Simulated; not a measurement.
**CHClGe (singlet): correlated methods under varied settings at distance Ge2–Cl3 = 1.904 Å**

What do other methods and options give for CHClGe (singlet) at this geometry, and how long do they take?

Computed with an electronic-structure code, Gaussian basis. Level: the settings change from run to run.

32 further runs of the same task are left out: 30 that didn't finish, 2 set aside as unsound or not needed.

**1. What is computed**

The geometry derives from a PBE0/def2-TZVP stationary point (not a proven minimum). One bond is set to the value named and the two fragments are kept rigid. No spin-orbit coupling is included. The filled d shell of Ge may be among the frozen orbitals whatever the setting's name suggests; the logs give the count.

4 atoms, charge 0, spin multiplicity 1.

Atoms are counted from 1 here; the program's logs count them from 0.

Bond lengths: C1–Ge2 1.736 Å, C1–H4 1.087 Å, Ge2–Cl3 1.904 Å. Angles: Ge2–C1–H4 133.7°, C1–Ge2–Cl3 129.0°.

Geometry (Å):

```xyz
4
CHClGe
C     0.00000   -0.80692    1.76561
Ge    0.00000    0.24398    0.38394
Cl    0.00000   -0.20843   -1.46553
H     0.00000   -0.63675    2.83942
```

**2. BCCD(T) on RHF/cc-pVDZ**

Contents of in.yaml:

```yaml
crystal:
  periodic: [false, false, false]
  atoms:
    - {symbol: C, position_ang: [0.000000, -0.806915, 1.765606]}
    - {symbol: Ge, position_ang: [0.000000, 0.243984, 0.383939]}
    - {symbol: Cl, position_ang: [0.000000, -0.208432, -1.465530]}
    - {symbol: H, position_ang: [0.000000, -0.636755, 2.839422]}
basis:
  gaussian: {orbitals: cc-pVDZ}
magnetization: {spin_polarized: false}
correlation: {method: bccd_t, electrons: outside_noble_gas}
scf: {lower_state_search: off}
output: {forces: true}
```

Launch:

```
> dft run in.yaml --threads 1 --pin off --events-out ev --progress --plain --max-ram 2393MiB
```

Standard output, cut to the lines that bear on the results:

```text
Functional definition: HF
  name "HF"
  cite "Fock, Z. Phys. 61, 126 (1930) doi:10.1007/BF01340294"
  parent pbe
[...]
703 factors; integrals over basis functions are off by at most 6.9e-4 eV
[...]
mean field -70018.72959792 eV, -2573.1408523242 hartree, gradient 4.0e-6 eV, S^2 0.000000; 0 other end points of the search recorded, 0 dependent functions left out; unrestricted orbitals would lower it
20 core orbitals not correlated: weight in the atoms' cores, before any rotation towards them, 0.994 or more for the frozen orbitals, at most 0.005 for the correlated occupied ones
reference -70018.72959792 eV, -2573.1408523242 hartree; 8, 8 occupied and 36, 36 virtual orbitals, 703 factors
second order -9.55150357 eV of doubles, -0.00000000 eV of singles
cycle   1  -9.91245343 eV  change   -3.6e-1 eV  update   1.4e-1
[...]
cycle  15  -10.43097077 eV  change    1.6e-6 eV  update   7.3e-7
perturbative correction -0.57500797 eV, -0.0211311533 hartree
[...]
Total energy: -70029.73557667 eV, -2573.5453145830 hartree
Atom 0 at     0.000000    -0.806915     1.765606 Å, force     0.000000    -0.550324     0.432182 eV/Å
Atom 1 at     0.000000     0.243984     0.383939 Å, force     0.000000     2.129389     6.518301 eV/Å
Atom 2 at     0.000000    -0.208432    -1.465530 Å, force     0.000000    -1.651282    -7.462639 eV/Å
Atom 3 at     0.000000    -0.636755     2.839422 Å, force     0.000000     0.072218     0.512156 eV/Å
Dipole moment:     0.000000     0.195364    -0.103742 e Å
Checks for a lower state left out: starts, cluster_reference, orbital_swaps, neighbouring_geometries, increment
```

It took 4.1 s on 1 thread of Intel Xeon Platinum 8488C, shared host.

From the report: correlation -11.0060 eV; largest double amplitude 0.18.

**3. HF/cc-pVDZ**

in.yaml, as its differences from that of step 2:

```diff
@@ -9,5 +9,4 @@
   gaussian: {orbitals: cc-pVDZ}
-magnetization: {spin_polarized: false}
-correlation: {method: bccd_t, electrons: outside_noble_gas}
-scf: {lower_state_search: off}
-output: {forces: true}
+magnetization: {spin_polarized: true, initial_magnetization: 0}
+hamiltonian: {xc: hf}
+output: {forces: true, orbitals: {seedname: orbitals}}
```

Launched as before.

Standard output, cut to the lines that bear on the results:

```text
Functional definition: HF
  name "HF"
  cite "Fock, Z. Phys. 61, 126 (1930) doi:10.1007/BF01340294"
  parent pbe
[...]
703 factors; integrals over basis functions are off by at most 6.9e-4 eV
[...]
mean field -70019.63154610 eV, -2573.1739983082 hartree, gradient 4.5e-5 eV, S^2 1.255373; 8 other end points of the search recorded, 0 dependent functions left out
[...]
reference -70019.63154610 eV, -2573.1739983082 hartree; 28, 28 occupied and 36, 36 virtual orbitals, 703 factors
Total energy: -70019.63154610 eV, -2573.1739983082 hartree
Atom 0 at     0.000000    -0.806915     1.765606 Å, force     0.000000    -1.114518     1.748322 eV/Å
Atom 1 at     0.000000     0.243984     0.383939 Å, force    -0.000000     3.106018     5.784215 eV/Å
Atom 2 at     0.000000    -0.208432    -1.465530 Å, force    -0.000000    -1.873260    -7.383628 eV/Å
Atom 3 at     0.000000    -0.636755     2.839422 Å, force    -0.000000    -0.118240    -0.148909 eV/Å
Dipole moment:    -0.000000     0.159625     0.058525 e Å
```

It took 6 s on 1 thread of Intel Xeon Platinum 8488C, shared host.

From the report: ⟨S²⟩ of the determinant 1.255 (pure singlet: 0.00). The determinant is far from a pure spin state, so its energy mixes those of several spin states (harmless only where they are near-degenerate, as at dissociation).

**4. CCSD/cc-pVDZ**

in.yaml, as its differences from that of step 3:

```diff
@@ -9,4 +9,4 @@
   gaussian: {orbitals: cc-pVDZ}
-magnetization: {spin_polarized: true, initial_magnetization: 0}
-hamiltonian: {xc: hf}
-output: {forces: true, orbitals: {seedname: orbitals}}
+magnetization: {spin_polarized: false}
+hamiltonian: {xc: {name: PBE0}}
+correlation: {method: ccsd, electrons: all, diis_vectors: 1}
```

Launched as before.

Standard output, cut to the lines that bear on the results:

```text
Functional definition: PBE0
  name "PBE0"
  cite "Adamo & Barone, J. Chem. Phys. 110, 6158 (1999) doi:10.1063/1.478522"
  cite "Perdew, Burke & Ernzerhof, Phys. Rev. Lett. 77, 3865 (1996) doi:10.1103/PhysRevLett.77.3865"
  parent pbe
[...]
703 factors; integrals over basis functions are off by at most 6.9e-4 eV
[...]
mean field -70077.16868640 eV, -2575.2884492141 hartree, gradient 7.4e-7 eV, S^2 0.000000; 1 other end points of the search recorded, 0 dependent functions left out; unrestricted orbitals would lower it
unrestricted determinant -70019.63154608 eV, -2573.1739983077 hartree, S^2 1.2555
reference -70018.11615166 eV, -2573.1183085896 hartree; 28, 28 occupied and 36, 36 virtual orbitals, 703 factors
second order -11.70430381 eV of doubles, -0.46537357 eV of singles
cycle   1  -11.29743633 eV  change    8.6e-1 eV  update   1.5e-1
[...]
cycle  19  -12.01344058 eV  change    1.1e-5 eV  update   2.8e-5
WARN: the results are in doubt because among natural orbitals full CI differs from the method by -0.096 eV
Total energy: -70030.12959224 eV, -2573.5597943881 hartree
In doubt: among natural orbitals full CI differs from the method by -0.096 eV
```

Wall time 6 s (1 thread of Intel Xeon Platinum 8488C, shared host).

From the report: correlation -12.0134 eV; T1 0.008; largest double amplitude 0.18. The orbitals are Kohn-Sham ones, so correlation energy and T1 don't compare with those on Hartree-Fock orbitals. Mind the lines of doubt at the end of the log.

**5. CCSD on UHF/cc-pVDZ**

in.yaml, as its differences from that of step 4:

```diff
@@ -8,5 +8,5 @@
 basis:
-  gaussian: {orbitals: cc-pVDZ}
-magnetization: {spin_polarized: false}
-hamiltonian: {xc: {name: PBE0}}
-correlation: {method: ccsd, electrons: all, diis_vectors: 1}
+  gaussian: {orbitals: cc-pVDZ, point_charges: [{charge: -0.50, position_ang: [2.964, -0.939, 0.764]}]}
+magnetization: {spin_polarized: true, initial_magnetization: 0}
+correlation: {method: ccsd, electrons: outside_noble_gas}
+accuracy: high
```

Same command.

Standard output, cut to the lines that bear on the results:

```text
Functional definition: HF
  name "HF"
  cite "Fock, Z. Phys. 61, 126 (1930) doi:10.1007/BF01340294"
  parent pbe
[...]
1359 factors; integrals over basis functions are off by at most 4.7e-9 eV
[...]
mean field -70019.62281786 eV, -2573.1736775515 hartree, gradient 2.2e-8 eV, S^2 1.287296; 14 other end points of the search recorded, 0 dependent functions left out
determinant -70019.62281786 eV, -2573.1736775515 hartree, with singles and doubles -70028.98941962 eV, -2573.5178938172 hartree
determinant -70019.41000282 eV, -2573.1658567430 hartree, with singles and doubles -70028.97323330 eV, -2573.5172989809 hartree
determinant -70018.86467997 eV, -2573.1458164979 hartree, with singles and doubles -70028.08342753 eV, -2573.4845992218 hartree
determinant -70018.73537277 eV, -2573.1410645459 hartree, with singles and doubles -70029.18128672 eV, -2573.5249448029 hartree
[...]
determinant -70019.62281786 eV, -2573.1736775515 hartree, with singles and doubles -70029.08892298 eV, -2573.5215504983 hartree
determinant -70019.41000282 eV, -2573.1658567430 hartree, with singles and doubles -70029.17548374 eV, -2573.5247315475 hartree
determinant -70018.73537277 eV, -2573.1410645459 hartree, with singles and doubles -70029.18538228 eV, -2573.5250953122 hartree
20 core orbitals not correlated: weight in the atoms' cores, before any rotation towards them, 0.994 or more for the frozen orbitals, at most 0.005 for the correlated occupied ones
reference -70018.73537277 eV, -2573.1410645459 hartree; 8, 8 occupied and 36, 36 virtual orbitals, 1359 factors
second order -9.42981549 eV of doubles, -0.00000000 eV of singles
cycle   1  -10.45000314 eV  change    6.4e-6 eV  update   4.2e-6
[...]
cycle  17  -10.44999011 eV  change   3.0e-10 eV  update   1.4e-9
WARN: the results are in doubt because among natural orbitals full CI differs from the method by -0.113 eV
Total energy: -70029.18536288 eV, -2573.5250945992 hartree
In doubt: among natural orbitals full CI differs from the method by -0.113 eV
```

Wall time 35 s (1 thread of Intel Xeon Platinum 8488C, shared host); peak memory 0.3 GiB.

From the report: ⟨S²⟩ of the determinant 0.000 (pure singlet: 0.00); correlation -10.4500 eV; T1 0.052; largest double amplitude 0.17. Mind the lines of doubt at the end of the log.

**6. CCSD(T) on UHF/cc-pVDZ**

in.yaml, as its differences from that of step 5:

```diff
@@ -8,5 +8,5 @@
 basis:
-  gaussian: {orbitals: cc-pVDZ, point_charges: [{charge: -0.50, position_ang: [2.964, -0.939, 0.764]}]}
+  gaussian: {orbitals: cc-pVDZ}
 magnetization: {spin_polarized: true, initial_magnetization: 0}
-correlation: {method: ccsd, electrons: outside_noble_gas}
+correlation: {method: ccsd_t, electrons: outside_noble_gas}
 accuracy: high
```

Same command.

Standard output, cut to the lines that bear on the results:

```text
Functional definition: HF
  name "HF"
  cite "Fock, Z. Phys. 61, 126 (1930) doi:10.1007/BF01340294"
  parent pbe
[...]
1357 factors; integrals over basis functions are off by at most 4.7e-9 eV
[...]
mean field -70019.63178420 eV, -2573.1740070582 hartree, gradient 2.1e-8 eV, S^2 1.255371; 14 other end points of the search recorded, 0 dependent functions left out
determinant -70019.63178420 eV, -2573.1740070582 hartree, with singles and doubles -70029.02968079 eV, -2573.5193733880 hartree
determinant -70019.31536397 eV, -2573.1623788292 hartree, with singles and doubles -70029.01687843 eV, -2573.5189029097 hartree
determinant -70018.63581739 eV, -2573.1374059529 hartree, with singles and doubles -70027.89288516 eV, -2573.4775969191 hartree
determinant -70019.63178420 eV, -2573.1740070582 hartree, with singles and doubles -70029.12794128 eV, -2573.5229843943 hartree
determinant -70019.31536397 eV, -2573.1623788292 hartree, with singles and doubles -70029.21403806 eV, -2573.5261483924 hartree
determinant -70019.18195041 eV, -2573.1574759712 hartree, with singles and doubles -70029.08618201 eV, -2573.5214497696 hartree
determinant -70018.72983034 eV, -2573.1408608654 hartree, with singles and doubles -70029.21975066 eV, -2573.5263583267 hartree
20 core orbitals not correlated: weight in the atoms' cores, before any rotation towards them, 0.994 or more for the frozen orbitals, at most 0.005 for the correlated occupied ones
reference -70019.63178420 eV, -2573.1740070582 hartree; 8, 8 occupied and 36, 36 virtual orbitals, 1357 factors
second order -7.93483045 eV of doubles, -0.00000000 eV of singles
cycle   1  -9.49615946 eV  change   -2.4e-6 eV  update   2.5e-6
[...]
cycle  20  -9.49616520 eV  change  -8.9e-10 eV  update  3.3e-10
perturbative correction -0.42776838 eV, -0.0157201981 hartree
WARN: the results are in doubt because among natural orbitals full CI differs from the method by -0.082 eV
Total energy: -70029.55571778 eV, -2573.5387048906 hartree
In doubt: among natural orbitals full CI differs from the method by -0.082 eV
```

Wall time 40 s (1 thread of Intel Xeon Platinum 8488C, shared host).

From the report: ⟨S²⟩ of the determinant 1.255 (pure singlet: 0.00); correlation -9.9239 eV; T1 0.084; largest double amplitude 0.15. The determinant is far from a pure spin state, so its energy mixes those of several spin states (harmless only where they are near-degenerate, as at dissociation). Mind the lines of doubt at the end of the log.

**7. BCCD(T)/cc-pVDZ**

in.yaml, as its differences from that of step 6:

```diff
@@ -10,3 +10,5 @@
 magnetization: {spin_polarized: true, initial_magnetization: 0}
-correlation: {method: ccsd_t, electrons: outside_noble_gas}
-accuracy: high
+hamiltonian: {xc: {name: r2SCAN}}
+correlation: {method: bccd_t, electrons: outside_noble_gas}
+scf: {omitted_lower_state_checks: [cluster_reference]}
+output: {forces: true}
```

Launched as before.

Standard output, cut to the lines that bear on the results:

```text
Functional definition: r2SCAN
  name "r2SCAN"
  cite "Furness, Kaplan, Ning, Perdew & Sun, J. Phys. Chem. Lett. 11, 8208 (2020) doi:10.1021/acs.jpclett.0c02405"
  cite "Furness, Kaplan, Ning, Perdew & Sun, J. Phys. Chem. Lett. 11, 9248 (2020) doi:10.1021/acs.jpclett.0c03077"
  parent r2scan
[...]
703 factors; integrals over basis functions are off by at most 6.9e-4 eV
[...]
mean field -70088.07556270 eV, -2575.6892695251 hartree, gradient 1.7e-6 eV, S^2 0.169398; 9 other end points of the search recorded, 0 dependent functions left out
20 core orbitals not correlated: weight in the atoms' cores, before any rotation towards them, 0.994 or more for the frozen orbitals, at most 0.004 for the correlated occupied ones
reference -70018.15420912 eV, -2573.1197071757 hartree; 8, 8 occupied and 36, 36 virtual orbitals, 703 factors
second order -10.17649942 eV of doubles, -0.39899362 eV of singles
cycle   1  -10.15847105 eV  change    4.1e-1 eV  update   1.4e-1
[...]
cycle  33  -10.73856016 eV  change    4.7e-8 eV  update   3.3e-8
perturbative correction -0.57623239 eV, -0.0211761499 hartree
[...]
the multipliers restart with 30 DIIS vectors
Total energy: -70029.46900168 eV, -2573.5355181327 hartree
Atom 0 at     0.000000    -0.806915     1.765606 Å, force    -0.000000    -0.568075     0.469881 eV/Å
Atom 1 at     0.000000     0.243984     0.383939 Å, force    -0.000000     2.161793     6.525094 eV/Å
Atom 2 at     0.000000    -0.208432    -1.465530 Å, force     0.000000    -1.660986    -7.505360 eV/Å
Atom 3 at     0.000000    -0.636755     2.839422 Å, force     0.000000     0.067269     0.510385 eV/Å
Dipole moment:     0.000000     0.196162    -0.105670 e Å
Checks for a lower state left out: cluster_reference
```

Wall time 1.8 min (1 thread of Intel Xeon Platinum 8488C, shared host); peak memory 0.42 GiB.

From the report: ⟨S²⟩ of the determinant 0.169 (pure singlet: 0.00); correlation -11.3148 eV; largest double amplitude 0.18.

**8. All runs side by side**

 † marks a result that the program doubts.

| level | correlated | functions | energy (eV) | time |
| --- | --- | --- | --- | --- |
| BCCD(T) on RHF/cc-pVDZ | outside noble gas | 64 | -70029.7356 | 4.1 s |
| HF/cc-pVDZ |  | 64 | -70019.6315 | 6 s |
| CCSD/cc-pVDZ (on PBE0 orbitals) † | all | 64 | -70030.1296 | 6 s |
| CCSD on UHF/cc-pVDZ (beside a point charge) † | outside noble gas | 64 | -70029.1854 | 35 s |
| CCSD(T) on UHF/cc-pVDZ † | outside noble gas | 64 | -70029.5557 | 40 s |
| BCCD(T)/cc-pVDZ (on r2SCAN orbitals) | outside noble gas | 64 | -70029.4690 | 1.8 min |

**9. Results**

| quantity | value |
| --- | --- |
| runs | 6 |
| quickest | BCCD(T) on RHF/cc-pVDZ, 4.1 s |
| slowest | BCCD(T)/cc-pVDZ (on r2SCAN orbitals), 1.8 min |

**Reading.** Total energies in different bases, with other cores or another treatment of relativity can't be set against each other. BCCD(T)/cc-pVDZ (on r2SCAN orbitals) took 26 times as long as BCCD(T) on RHF/cc-pVDZ; the jobs differ in more than the method.
